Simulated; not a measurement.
# C₂H₃InNO radical: one molecule under many settings

Aim: run C₂H₃InNO radical under a spread of inputs, and see what each costs and gives.

The runs use an electronic-structure code, Gaussian basis; the settings change from run to run.

## Step 1: The molecule

An earlier PBE0-D4 in a triple-zeta def2 set relaxation fixed the geometry. In takes a core potential in def2 sets; no spin-orbit term is included.

SMILES `[CH3][In][N]=C=O`, 8 atoms, charge 0, spin multiplicity 2.

Atoms are counted from 1 here; the program's logs count them from 0.

Bond lengths: C1–In2 2.204 Å, C1–H6 1.087 Å, C1–H7 1.090 Å, C1–H8 1.090 Å, In2–N3 2.084 Å, N3–C4 1.202 Å, C4–O5 1.172 Å. Angles: In2–C1–H6 110.8°, In2–C1–H7 106.2°, In2–C1–H8 106.3°, H6–C1–H7 111.5°, H6–C1–H8 111.4°, H7–C1–H8 110.5°, C1–In2–N3 109.6°, In2–N3–C4 138.9°, N3–C4–O5 177.5°.

## Step 2: r2SCAN/def2-SVPD

Options: charge -1, multiplicity 1, unrestricted orbitals, rVV10 dispersion.

in.yaml

```yaml
crystal:
  periodic: [false, false, false]
  atoms:
    - {symbol: C, position_ang: [0.036216, 1.892857, -0.022797]}
    - {symbol: In, position_ang: [-0.021094, -0.013589, -1.127763]}
    - {symbol: N, position_ang: [-0.023416, -1.602970, 0.220624]}
    - {symbol: C, position_ang: [-0.051376, -2.804974, 0.203753]}
    - {symbol: O, position_ang: [-0.077801, -3.976520, 0.237674]}
    - {symbol: H, position_ang: [0.001949, 2.736264, -0.707212]}
    - {symbol: H, position_ang: [-0.826976, 1.884297, 0.643326]}
    - {symbol: H, position_ang: [0.962487, 1.884644, 0.552386]}
basis:
  gaussian: {orbitals: def2-SVPD}
total_charge: -1
magnetization: {spin_polarized: true, initial_magnetization: 0}
hamiltonian: {xc: {name: r2SCAN}, dispersion: rvv10}
```

Command:

```
$ dft run in.yaml --threads 4 --pin off --events-out ev --progress --plain --max-ram 10444MiB
```

Standard output:

```text
Functional definition: r2SCAN+rVV10
  name "r2SCAN+rVV10"
  cite "Furness, Kaplan, Ning, Perdew & Sun, J. Phys. Chem. Lett. 11, 8208 (2020) doi:10.1021/acs.jpclett.0c02405"
  cite "Furness, Kaplan, Ning, Perdew & Sun, J. Phys. Chem. Lett. 11, 9248 (2020) doi:10.1021/acs.jpclett.0c03077"
  cite "Vydrov & Van Voorhis, J. Chem. Phys. 133, 244103 (2010) doi:10.1063/1.3521275"
  cite "Sabatini, Gorni & de Gironcoli, Phys. Rev. B 87, 041108(R) (2013) doi:10.1103/PhysRevB.87.041108"
  cite "Ning et al., Phys. Rev. B 106, 075422 (2022) doi:10.1103/PhysRevB.106.075422"
  parent "r2scan"
  parameter k0 = 0.174
  parameter k1 = 0.065
  parameter a1 = 4.9479
  exchange = r2scan_x(k0 = k0, k1 = k1, a1 = a1)
  correlation = r2scan_c + rvv10(11.95, 0.0093)
1243 factors; their error is unknown
mean field evaluation 1: about -10821.0628 eV, gradient 3.9e1 eV
mean field evaluation 2: about -10802.2402 eV, gradient 6.9e1 eV
mean field evaluation 4: about -10827.8237 eV, gradient 8.9e0 eV
mean field evaluation 8: about -10828.1613 eV, gradient 1.9e-1 eV
mean field evaluation 16: about -10828.1126 eV, gradient 1.2e-4 eV
mean field -10828.11257449 eV, -397.9257975544 hartree, gradient 2.6e-5 eV, S^2 0.000000; 1 other end points of the search recorded, 0 dependent functions left out
reference -10828.11261272 eV, -397.9257989590 hartree; 26, 26 occupied and 113, 113 virtual orbitals, 1243 factors
Total energy: -10828.11261272 eV, -397.9257989590 hartree
```

It took 8.5 s on 4 threads of Arm Neoverse V1, shared host.

⟨S²⟩ 0.000.

## Step 3: PBEsol/def2-TZVPP

Options: multiplicity 4, high accuracy.

Changes to in.yaml since step 2:

```diff
@@ -12,5 +12,6 @@
 basis:
-  gaussian: {orbitals: def2-SVPD}
-total_charge: -1
-magnetization: {spin_polarized: true, initial_magnetization: 0}
-hamiltonian: {xc: {name: r2SCAN}, dispersion: rvv10}
+  gaussian: {orbitals: def2-TZVPP}
+magnetization: {spin_polarized: true, initial_magnetization: 3}
+hamiltonian: {xc: {name: PBEsol}}
+accuracy: high
+output: {forces: true}
```

Launched as before.

Standard output, cut to the lines that bear on the results:

```text
Functional definition: PBEsol
  name "PBEsol"
  cite "Perdew et al., Phys. Rev. Lett. 100, 136406 (2008) doi:10.1103/PhysRevLett.100.136406"
  cite "Perdew, Burke & Ernzerhof, Phys. Rev. Lett. 77, 3865 (1996) doi:10.1103/PhysRevLett.77.3865"
  parent pbesol
[...]
3845 factors; integrals over basis functions are off by at most 1.7e-8 eV
[...]
mean field -10797.74230922 eV, -396.8097108913 hartree, gradient 1.3e-8 eV, S^2 3.754518; 6 other end points of the search recorded, 0 dependent functions left out
[...]
reference -10797.74231490 eV, -396.8097111000 hartree; 27, 24 occupied and 189, 192 virtual orbitals, 3845 factors
Total energy: -10797.74231490 eV, -396.8097111000 hartree
Atom 0 at     0.036216     1.892857    -0.022797 Å, force    -0.044312     1.253506     1.427434 eV/Å
Atom 1 at    -0.021094    -0.013589    -1.127763 Å, force     0.013780    -0.051118    -1.736760 eV/Å
Atom 2 at    -0.023416    -1.602970     0.220624 Å, force     0.326344     0.625718     1.079344 eV/Å
Atom 3 at    -0.051376    -2.804974     0.203753 Å, force    -0.325260     0.191576    -0.248564 eV/Å
Atom 4 at    -0.077801    -3.976520     0.237674 Å, force     0.048672    -1.545476     0.102654 eV/Å
Atom 5 at     0.001949     2.736264    -0.707212 Å, force    -0.048968    -0.013213    -0.624287 eV/Å
Atom 6 at    -0.826976     1.884297     0.643326 Å, force    -0.348660    -0.187380     0.024967 eV/Å
Atom 7 at     0.962487     1.884644     0.552386 Å, force     0.378403    -0.273613    -0.024789 eV/Å
Dipole moment:     0.022959     0.425227     0.235254 e Å
```

Wall time 34 s (4 threads of Arm Neoverse V1, shared host); peak memory 1.3 GiB.

Largest force 1.900 eV/Å, dipole 2.34 D, ⟨S²⟩ 3.755.

## Step 4: wB97X/STO-3G

This run has atoms shaken by 0.03 Å, high accuracy.

in.yaml

```yaml
crystal:
  periodic: [false, false, false]
  atoms:
    - {symbol: C, position_ang: [0.058508, 1.898298, 0.029380]}
    - {symbol: In, position_ang: [-0.042392, 0.014337, -1.171295]}
    - {symbol: N, position_ang: [-0.029942, -1.631454, 0.230374]}
    - {symbol: C, position_ang: [-0.048652, -2.809698, 0.239684]}
    - {symbol: O, position_ang: [-0.082745, -3.997405, 0.261051]}
    - {symbol: H, position_ang: [-0.028563, 2.738499, -0.681494]}
    - {symbol: H, position_ang: [-0.850910, 1.865530, 0.668620]}
    - {symbol: H, position_ang: [1.007416, 1.888570, 0.509067]}
basis:
  gaussian: {orbitals: STO-3G}
magnetization: {spin_polarized: true, initial_magnetization: 1}
hamiltonian: {xc: {name: wB97X}}
accuracy: high
output: {forces: true}
```

Launched as before.

Standard output, cut to the lines that bear on the results:

```text
Functional definition: wB97X
  name "wB97X"
  cite "Chai & Head-Gordon, J. Chem. Phys. 128, 084106 (2008) doi:10.1063/1.2834918"
  cite "Becke, J. Chem. Phys. 107, 8554 (1997) doi:10.1063/1.475007"
[...]
  # The coefficients of nought are those of the uniform gas.
[...]
      + exact_x_lr(omega)
[...]
      + integral(e_c_pw_opposite_spin*poly(b97_u_opposite, 1, cos1, cos2, cos3, cos4))
972 factors; integrals over basis functions are off by at most 2.9e-8 eV
251 factors; integrals over basis functions are off by at most 1.4e-9 eV
[...]
mean field -160280.99060355 eV, -5890.2177623230 hartree, gradient 3.1e-8 eV, S^2 0.755124; 0 other end points of the search recorded, 0 dependent functions left out
[...]
reference -160280.99060184 eV, -5890.2177622601 hartree; 40, 39 occupied and 10, 11 virtual orbitals, 972 factors
Total energy: -160280.99060184 eV, -5890.2177622601 hartree
Atom 0 at     0.058508     1.898298     0.029380 Å, force    -2.210422    -2.071300    -3.079473 eV/Å
Atom 1 at    -0.042392     0.014337    -1.171295 Å, force     0.136165    -0.840962     3.314199 eV/Å
Atom 2 at    -0.029942    -1.631454     0.230374 Å, force     0.133161     9.168288    -2.008842 eV/Å
Atom 3 at    -0.048652    -2.809698     0.239684 Å, force    -0.092668    -2.566889    -0.508531 eV/Å
Atom 4 at    -0.082745    -3.997405     0.261051 Å, force    -0.067043    -4.235199     0.338085 eV/Å
Atom 5 at    -0.028563     2.738499    -0.681494 Å, force     0.180915    -0.108891     0.641954 eV/Å
Atom 6 at    -0.850910     1.865530     0.668620 Å, force     1.088366     0.304007     0.126958 eV/Å
Atom 7 at     1.007416     1.888570     0.509067 Å, force     0.831528     0.350946     1.175649 eV/Å
Dipole moment:    -0.006680     0.630199    -0.568782 e Å
```

It took 13 s on 4 threads of Arm Neoverse V1, shared host; peak memory 0.74 GiB.

Largest force 9.387 eV/Å, dipole 4.08 D, ⟨S²⟩ 0.755.

## Step 5: wB97M-V/def2-TZVPD

Options: multiplicity 4, the search for lower states set to full.

in.yaml

```yaml
crystal:
  periodic: [false, false, false]
  atoms:
    - {symbol: C, position_ang: [0.036216, 1.892857, -0.022797]}
    - {symbol: In, position_ang: [-0.021094, -0.013589, -1.127763]}
    - {symbol: N, position_ang: [-0.023416, -1.602970, 0.220624]}
    - {symbol: C, position_ang: [-0.051376, -2.804974, 0.203753]}
    - {symbol: O, position_ang: [-0.077801, -3.976520, 0.237674]}
    - {symbol: H, position_ang: [0.001949, 2.736264, -0.707212]}
    - {symbol: H, position_ang: [-0.826976, 1.884297, 0.643326]}
    - {symbol: H, position_ang: [0.962487, 1.884644, 0.552386]}
basis:
  gaussian: {orbitals: def2-TZVPD}
magnetization: {spin_polarized: true, initial_magnetization: 3}
hamiltonian: {xc: {name: wB97M-V}}
scf: {lower_state_search: full}
output: {forces: true}
```

Same command.

Standard output, cut to the lines that bear on the results:

```text
Functional definition: wB97M-V
  name "wB97M-V"
  cite "Mardirossian & Head-Gordon, J. Chem. Phys. 144, 214110 (2016) doi:10.1063/1.4952647"
  cite "Becke, J. Chem. Phys. 107, 8554 (1997) doi:10.1063/1.475007"
  cite "Vydrov & Van Voorhis, J. Chem. Phys. 133, 244103 (2010) doi:10.1063/1.3521275"
  # Of w^i u^j: cxij and so on, Table III.
[...]
  gx(w, u) = 1 - cx + cx01*u + cx10*w
  gss(w, u) = css00 + css04*u^4 + css10*w + css20*w^2 + css43*w^4*u^3
  gos(w, u) = cos00 + cos10*w + (cos20 + cos21*u)*w^2 + (cos60 + cos61*u)*w^6
[...]
      + integral(e_c_pw_mod_opposite_spin*gos(b97_w_opposite, b97_u_opposite)) + vv10(b, c)
1342 factors; their error is unknown
421 factors; integrals over basis functions are off by at most 3.8e-5 eV
[...]
mean field -10827.68484100 eV, -397.9100786385 hartree, gradient 1.2e-5 eV, S^2 3.758767; 8 other end points of the search recorded, 0 dependent functions left out
[...]
reference -10827.68491579 eV, -397.9100813867 hartree; 27, 24 occupied and 207, 210 virtual orbitals, 1342 factors
Total energy: -10827.68491579 eV, -397.9100813867 hartree
Atom 0 at     0.036216     1.892857    -0.022797 Å, force     0.146091     3.199041     2.916573 eV/Å
Atom 1 at    -0.021094    -0.013589    -1.127763 Å, force    -0.087457    -2.039775    -2.116617 eV/Å
Atom 2 at    -0.023416    -1.602970     0.220624 Å, force     0.031020     0.274061     0.896068 eV/Å
Atom 3 at    -0.051376    -2.804974     0.203753 Å, force    -0.017930     0.081840    -0.523344 eV/Å
Atom 4 at    -0.077801    -3.976520     0.237674 Å, force     0.004508    -0.044873     0.118587 eV/Å
Atom 5 at     0.001949     2.736264    -0.707212 Å, force    -0.041334    -0.509647    -0.699528 eV/Å
Atom 6 at    -0.826976     1.884297     0.643326 Å, force    -0.157164    -0.478015    -0.290129 eV/Å
Atom 7 at     0.962487     1.884644     0.552386 Å, force     0.122265    -0.482632    -0.301610 eV/Å
Dipole moment:     0.027681     1.191753     0.137068 e Å
```

Run time: 2.4 min. Hardware: 4 threads of Arm Neoverse V1, shared host; peak memory 1.5 GiB.

Largest force 4.331 eV/Å, dipole 5.76 D, ⟨S²⟩ 3.759.

## Step 6: BHLYP/STO-3G

Options: charge +1, multiplicity 1, unrestricted orbitals, D3(BJ) dispersion.

Changes to in.yaml since step 5:

```diff
@@ -12,6 +12,6 @@
 basis:
-  gaussian: {orbitals: def2-TZVPD}
-magnetization: {spin_polarized: true, initial_magnetization: 3}
-hamiltonian: {xc: {name: wB97M-V}}
-scf: {lower_state_search: full}
+  gaussian: {orbitals: STO-3G}
+total_charge: 1
+magnetization: {spin_polarized: true, initial_magnetization: 0}
+hamiltonian: {xc: {name: BHLYP}, dispersion: d3bj}
 output: {forces: true}
```

Same command.

Standard output, cut to the lines that bear on the results:

```text
Functional definition: BHLYP
  name "BHLYP"
  cite "Becke, J. Chem. Phys. 98, 1372 (1993) doi:10.1063/1.464304"
  cite "Becke, Phys. Rev. A 38, 3098 (1988) doi:10.1103/PhysRevA.38.3098"
  cite "Lee, Yang & Parr, Phys. Rev. B 37, 785 (1988) doi:10.1103/PhysRevB.37.785"
[...]
687 factors; integrals over basis functions are off by at most 1.1e-4 eV
[...]
mean field -160274.90567927 eV, -5889.9941454801 hartree, gradient 1.6e-5 eV, S^2 0.000000; 2 other end points of the search recorded, 0 dependent functions left out
[...]
reference -160274.90580576 eV, -5889.9941501287 hartree; 39, 39 occupied and 11, 11 virtual orbitals, 687 factors
Total energy: -160275.15607037 eV, -5890.0033471834 hartree
Atom 0 at     0.036216     1.892857    -0.022797 Å, force    -0.054907    -1.384955    -1.947953 eV/Å
Atom 1 at    -0.021094    -0.013589    -1.127763 Å, force     0.071466    -1.432756     5.008965 eV/Å
Atom 2 at    -0.023416    -1.602970     0.220624 Å, force     0.108812     7.948158    -3.092394 eV/Å
Atom 3 at    -0.051376    -2.804974     0.203753 Å, force    -0.044441    -1.520623    -0.443343 eV/Å
Atom 4 at    -0.077801    -3.976520     0.237674 Å, force    -0.082588    -3.868925     0.275307 eV/Å
Atom 5 at     0.001949     2.736264    -0.707212 Å, force     0.012078     0.296406     0.249440 eV/Å
Atom 6 at    -0.826976     1.884297     0.643326 Å, force    -0.093144    -0.027624    -0.024202 eV/Å
Atom 7 at     0.962487     1.884644     0.552386 Å, force     0.082724    -0.009681    -0.025821 eV/Å
Dipole moment:    -0.004382     0.574487    -0.816580 e Å
```

It took 1.6 s on 4 threads of Arm Neoverse V1, shared host.

Largest force 8.529 eV/Å, ⟨S²⟩ 0.000.

(Part 1 of 2 ends here.)
